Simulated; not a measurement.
**Ti2O: how settings move the results**

Aim, for Ti2O: see how the mixing preconditioner moves the results, then sweep the SCF method.

Program: an electronic-structure code. Level of theory: DFT PBEsol, scalar-relativistic, plane waves, PAW. These are calculated values, not measurements.

2 further runs of the same task are left out: 1 for a broken database entry, 1 set aside as unsound or not needed. Runs told in other sessions of the task aren't counted.

### 1 The structure to begin with

It takes space group P-3m1 (No. 164, trigonal). The conventional cell has a = 2.919 Å, b = 2.919 Å, c = 4.713 Å, α = 90.00°, β = 90.00°, γ = 120.00°. Around Ti (site symmetry 3m) lie 3 O at 2.14 Å. O (site symmetry -3m) is surrounded by 6 Ti at 2.14 Å.

As a file:

```cif
data_structure
_symmetry_space_group_name_H-M 'P 1'
_symmetry_Int_Tables_number 1
_cell_length_a 2.9194
_cell_length_b 2.9194
_cell_length_c 4.7130
_cell_angle_alpha 90.000
_cell_angle_beta 90.000
_cell_angle_gamma 120.000
_cell_volume 34.79
loop_
_atom_site_label
_atom_site_type_symbol
_atom_site_fract_x
_atom_site_fract_y
_atom_site_fract_z
_atom_site_occupancy
Ti1 Ti 0.66667 0.33333 0.27874 1
Ti2 Ti 0.33333 0.66667 0.72126 1
O1 O 0.00000 0.00000 0.00000 1
```

Source of the structure: the Crystallography Open Database. It is taken as it stands there.

### 2 The base run, which the others are set against

Input file input.yaml:

```yaml
crystal:
  lattice:
    - [2.9193980238, 0.0, 0.0]
    - [-1.4596990119, 2.5282728524, 0.0]
    - [0.0, 0.0, 4.713]
  atoms:
    - { symbol: Ti, position: [0.6666666667, 0.3333333333, 0.27874] }
    - { symbol: Ti, position: [0.3333333333, 0.6666666667, 0.72126] }
    - { symbol: O, position: [0.0, 0.0, 0.0] }
basis:
  ecutwfc: 420
kpoints:
  mp_grid: { grid: [18, 18, 10] }
hamiltonian:
  xc: pbesol
scf:
  occupations: { method: gaussian, width: 0.1 }
output:
  forces: true
  stress: true
  eigenvalues: true
  populations: true
```

Its results, from an earlier run: -1837.2409 eV/atom at zero smearing, pressure 4.43 GPa, largest force 1.329 eV/Å, no gap on the mesh, in 6 SCF cycles and 28 s.

### 3 Mixing preconditioner set to kerker

Edit input.yaml of step 2 so:

```diff
@@ -17,2 +17,6 @@
   occupations: { method: gaussian, width: 0.1 }
+  mixing: { preconditioner: kerker }
+  max_iter: 120
+  lower_state_search: "off"
+  initial_density: { chi_scale: 0, normalization: atom }
 output:
@@ -21,2 +25 @@
   eigenvalues: true
-  populations: true
```

On the command line:

```bash
$ dft run input.yaml --threads 1 --pin off --max-ram 2560MiB --backend cpu --events-out ev --progress --plain --runs-dir out
```

The log of the run (excerpt; [...] marks lines left out):

```text
Warning: RAYON_NUM_THREADS=1 ignored (pool sized by the plan → 1); use --threads N
[...]
Pseudopotentials: kind: paw
Pseudopotential: Ti, paw, valence charge 12, recommended cutoff 420 eV (normal), Ti.paw
Pseudopotential: O, paw, valence charge 6, recommended cutoff 420 eV (normal), O.paw
Functional definition: PBEsol
[...]
Crystal: 3 atoms, lattice volume = 34.787 Å³
Basis set: ecut = 420 eV, 687 PW (Γ), exchange–correlation on 40×40×64 points (8 copies of the dense FFT grid, shifted against one another)
Bands: 19, of which v1, the nominal top of the filled ones, is band 15 counted from 1 (14 counted from 0)
Symmetry: 12 space group operations
Space group: P-3m1 (ITA 164), of the structure as read, at distance tolerance 3.3e-5 Å
k-points: 330 of 3240
[...]
SCF iter   1: F=—  HF=-5513.123900 eV  |F-HF|=—  |Δ(HF+E_count)|=         —  Δρ=1.13e-1  dr2=4.85e0  ethr=3.10e-3  ⟨swp⟩=4.2  Hψ=23195  notcnv=0
[...]
SCF iter   9: F=-5511.724681 eV  HF=-5511.724681 eV  |F-HF|=1.61e-8  |Δ(HF+E_count)|=   5.64e-8  Δρ=7.27e-6  dr2=2.33e-8  ethr=3.33e-10  ⟨swp⟩=5.1  Hψ=24693  notcnv=0
the search or the solves at the SCF's close seem to have found levels that the self-consistency loop had missed (the run counts 1). By its estimate they hold under 1e-12 electrons; where the run keeps them, the occupations were computed again with them
[...]
SCF converged after 9 iterations
Free energy (F): -5511.724681 eV
[...]
E sigma→0 (E₀):  -5511.722595 eV
Entropy (-TS):   -0.004171 eV (-1.390 meV/atom)
Fermi energy:    16.004292 eV
[...]
--- Forces (eV/Å), atoms counted from 1 ---
  atom   1  Ti    -0.00000000     0.00000000    -1.32873374
  atom   2  Ti     0.00000000    -0.00000000     1.32873374
  atom   3  O      0.00000000    -0.00000000     0.00000000
[...]
--- Stress (GPa, compression-positive) ---
        2.787380       0.000000      -0.000000
       -0.000000       2.787380       0.000000
       -0.000000       0.000000       7.707399
  P = ⅓ Tr σ = 4.4274 GPa (44.274 kbar)
--- Band table (eV; the first three rows and the last of 330) ---
  k-point 0: bands = ["-40.8960", "-40.7102", "-17.7518", "-16.9578", "-16.9578", "-16.8443", "-16.8303", "-16.8303", "-4.9989", "8.3492", "10.2190", "10.2190", "12.2691", "15.5635", "16.3487", "16.4365", "16.4365", "16.9304", "16.9304"]
[...]
```

Wall time 34 s (1 thread of Intel Xeon at 2.50GHz (Skylake/Cascade Lake), shared host); peak memory 0.47 GiB.

Read-out: -1837.2409 eV/atom at zero smearing, pressure 4.43 GPa, largest force 1.329 eV/Å and no gap on the mesh.

### 4 Mixing preconditioner set to ldos

Edit input.yaml of step 3 so:

```diff
@@ -17,3 +17,3 @@
   occupations: { method: gaussian, width: 0.1 }
-  mixing: { preconditioner: kerker }
+  mixing: { preconditioner: ldos }
   max_iter: 120
```

On the command line:

```bash
$ dft run input.yaml --threads 1 --pin off --max-ram 2560MiB --backend cpu --events-out ev --progress --plain --runs-dir out
```

The log of the run (excerpt; [...] marks lines left out):

```text
Warning: RAYON_NUM_THREADS=1 ignored (pool sized by the plan → 1); use --threads N
[...]
[... 4 set-up lines as earlier in the session ...]
[...]
Crystal: 3 atoms, lattice volume = 34.787 Å³
Basis set: ecut = 420 eV, 687 PW (Γ), exchange–correlation on 40×40×64 points (8 copies of the dense FFT grid, shifted against one another)
Bands: 19, of which v1, the nominal top of the filled ones, is band 15 counted from 1 (14 counted from 0)
[... 2 set-up lines as earlier in the session ...]
k-points: 330 of 3240
[...]
SCF iter   1: F=—  HF=-5513.123900 eV  |F-HF|=—  |Δ(HF+E_count)|=         —  Δρ=1.13e-1  dr2=4.85e0  ethr=3.10e-3  ⟨swp⟩=4.2  Hψ=23195  notcnv=0
[...]
SCF iter   9: F=-5511.724681 eV  HF=-5511.724681 eV  |F-HF|=2.73e-12  |Δ(HF+E_count)|=   2.01e-8  Δρ=1.64e-6  dr2=4.57e-10  ethr=3.33e-10  ⟨swp⟩=5.1  Hψ=24569  notcnv=0
[...]
SCF converged after 9 iterations
Free energy (F): -5511.724681 eV
[...]
E sigma→0 (E₀):  -5511.722595 eV
Entropy (-TS):   -0.004171 eV (-1.390 meV/atom)
Fermi energy:    16.004246 eV
[...]
--- Forces (eV/Å), atoms counted from 1 ---
  atom   1  Ti    -0.00000000     0.00000000    -1.32871380
  atom   2  Ti     0.00000000    -0.00000000     1.32871380
  atom   3  O     -0.00000000     0.00000000     0.00000000
[...]
--- Stress (GPa, compression-positive) ---
        2.787318      -0.000000      -0.000000
       -0.000000       2.787318       0.000000
       -0.000000       0.000000       7.706936
  P = ⅓ Tr σ = 4.4272 GPa (44.272 kbar)
--- Band table (eV; the first three rows and the last of 330) ---
  k-point 0: bands = ["-40.8961", "-40.7103", "-17.7519", "-16.9579", "-16.9579", "-16.8443", "-16.8304", "-16.8304", "-4.9988", "8.3493", "10.2191", "10.2191", "12.2691", "15.5635", "16.3486", "16.4364", "16.4364", "16.9303", "16.9303"]
[...]
```

Run time: 28 s. Hardware: 1 thread of Intel Xeon at 2.50GHz (Skylake/Cascade Lake), shared host; peak memory 0.47 GiB.

This run gives -1837.2409 eV/atom at zero smearing, pressure 4.43 GPa, largest force 1.329 eV/Å and no gap on the mesh.

### 5 Mixing preconditioner: local-kerker

Edit input.yaml of step 4 so:

```diff
@@ -17,3 +17,3 @@
   occupations: { method: gaussian, width: 0.1 }
-  mixing: { preconditioner: ldos }
+  mixing: { preconditioner: local_kerker }
   max_iter: 120
```

On the command line:

```bash
$ dft run input.yaml --threads 1 --pin off --max-ram 2560MiB --backend cpu --events-out ev --progress --plain --runs-dir out
```

The log of the run (excerpt; [...] marks lines left out):

```text
Warning: RAYON_NUM_THREADS=1 ignored (pool sized by the plan → 1); use --threads N
[...]
[... 4 set-up lines as earlier in the session ...]
[...]
Crystal: 3 atoms, lattice volume = 34.787 Å³
Basis set: ecut = 420 eV, 687 PW (Γ), exchange–correlation on 40×40×64 points (8 copies of the dense FFT grid, shifted against one another)
Bands: 19, of which v1, the nominal top of the filled ones, is band 15 counted from 1 (14 counted from 0)
[... 2 set-up lines as earlier in the session ...]
k-points: 330 of 3240
[...]
SCF iter   1: F=—  HF=-5513.123900 eV  |F-HF|=—  |Δ(HF+E_count)|=         —  Δρ=1.13e-1  dr2=4.85e0  ethr=3.10e-3  ⟨swp⟩=4.2  Hψ=23195  notcnv=0
[...]
SCF iter   8: F=-5511.724681 eV  HF=-5511.724681 eV  |F-HF|=7.15e-10  |Δ(HF+E_count)|=   4.63e-9  Δρ=2.56e-6  dr2=1.07e-9  ethr=8.04e-11  ⟨swp⟩=2.0  Hψ=20237  notcnv=0
[...]
SCF converged after 8 iterations
Free energy (F): -5511.724681 eV
[...]
E sigma→0 (E₀):  -5511.722595 eV
Entropy (-TS):   -0.004171 eV (-1.390 meV/atom)
Fermi energy:    16.004237 eV
[...]
--- Forces (eV/Å), atoms counted from 1 ---
  atom   1  Ti    -0.00000000     0.00000000    -1.32871586
  atom   2  Ti     0.00000000    -0.00000000     1.32871586
  atom   3  O      0.00000000     0.00000000     0.00000000
[...]
--- Stress (GPa, compression-positive) ---
        2.787324      -0.000000      -0.000000
        0.000000       2.787324       0.000000
       -0.000000      -0.000000       7.706865
  P = ⅓ Tr σ = 4.4272 GPa (44.272 kbar)
--- Band table (eV; the first three rows and the last of 330) ---
  k-point 0: bands = ["-40.8962", "-40.7103", "-17.7519", "-16.9579", "-16.9579", "-16.8444", "-16.8304", "-16.8304", "-4.9988", "8.3493", "10.2191", "10.2191", "12.2691", "15.5635", "16.3486", "16.4364", "16.4364", "16.9303", "16.9303"]
[...]
```

Run time: 26 s. Hardware: 1 thread of Intel Xeon at 2.50GHz (Skylake/Cascade Lake), shared host; peak memory 0.47 GiB.

Read-out: -1837.2409 eV/atom at zero smearing, pressure 4.43 GPa, largest force 1.329 eV/Å and no gap on the mesh.

### 6 Mixing preconditioner: resta

Edit input.yaml of step 5 so:

```diff
@@ -17,3 +17,3 @@
   occupations: { method: gaussian, width: 0.1 }
-  mixing: { preconditioner: local_kerker }
+  mixing: { preconditioner: resta, eps_inf: 10 }
   max_iter: 120
```

On the command line:

```bash
$ dft run input.yaml --threads 1 --pin off --max-ram 2560MiB --backend cpu --events-out ev --progress --plain --runs-dir out
```

The log of the run (excerpt; [...] marks lines left out):

```text
Warning: RAYON_NUM_THREADS=1 ignored (pool sized by the plan → 1); use --threads N
[...]
[... 4 set-up lines as earlier in the session ...]
[...]
Crystal: 3 atoms, lattice volume = 34.787 Å³
Basis set: ecut = 420 eV, 687 PW (Γ), exchange–correlation on 40×40×64 points (8 copies of the dense FFT grid, shifted against one another)
Bands: 19, of which v1, the nominal top of the filled ones, is band 15 counted from 1 (14 counted from 0)
[... 2 set-up lines as earlier in the session ...]
k-points: 330 of 3240
[...]
SCF iter   1: F=—  HF=-5513.123900 eV  |F-HF|=—  |Δ(HF+E_count)|=         —  Δρ=1.13e-1  dr2=4.85e0  ethr=3.10e-3  ⟨swp⟩=4.2  Hψ=23195  notcnv=0
[...]
SCF iter   8: F=-5511.724681 eV  HF=-5511.724681 eV  |F-HF|=3.07e-8  |Δ(HF+E_count)|=   2.32e-7  Δρ=1.36e-5  dr2=5.56e-8  ethr=3.33e-10  ⟨swp⟩=5.2  Hψ=28898  notcnv=0
[...]
SCF converged after 8 iterations
Free energy (F): -5511.724681 eV
[...]
E sigma→0 (E₀):  -5511.722595 eV
Entropy (-TS):   -0.004171 eV (-1.390 meV/atom)
Fermi energy:    16.004180 eV
[...]
--- Forces (eV/Å), atoms counted from 1 ---
  atom   1  Ti    -0.00000000     0.00000000    -1.32866592
  atom   2  Ti     0.00000000    -0.00000000     1.32866592
  atom   3  O      0.00000000    -0.00000000     0.00000000
[...]
--- Stress (GPa, compression-positive) ---
        2.787027      -0.000000      -0.000000
       -0.000000       2.787027       0.000000
       -0.000000       0.000000       7.706577
  P = ⅓ Tr σ = 4.4269 GPa (44.269 kbar)
--- Band table (eV; the first three rows and the last of 330) ---
  k-point 0: bands = ["-40.8963", "-40.7104", "-17.7520", "-16.9580", "-16.9580", "-16.8445", "-16.8305", "-16.8305", "-4.9987", "8.3493", "10.2191", "10.2191", "12.2691", "15.5634", "16.3486", "16.4363", "16.4363", "16.9303", "16.9303"]
[...]
```

It took 25 s on 1 thread of Intel Xeon at 2.50GHz (Skylake/Cascade Lake), shared host; peak memory 0.47 GiB.

Read-out: -1837.2409 eV/atom at zero smearing, pressure 4.43 GPa, largest force 1.329 eV/Å and no gap on the mesh.

[end of part 1 of 2]
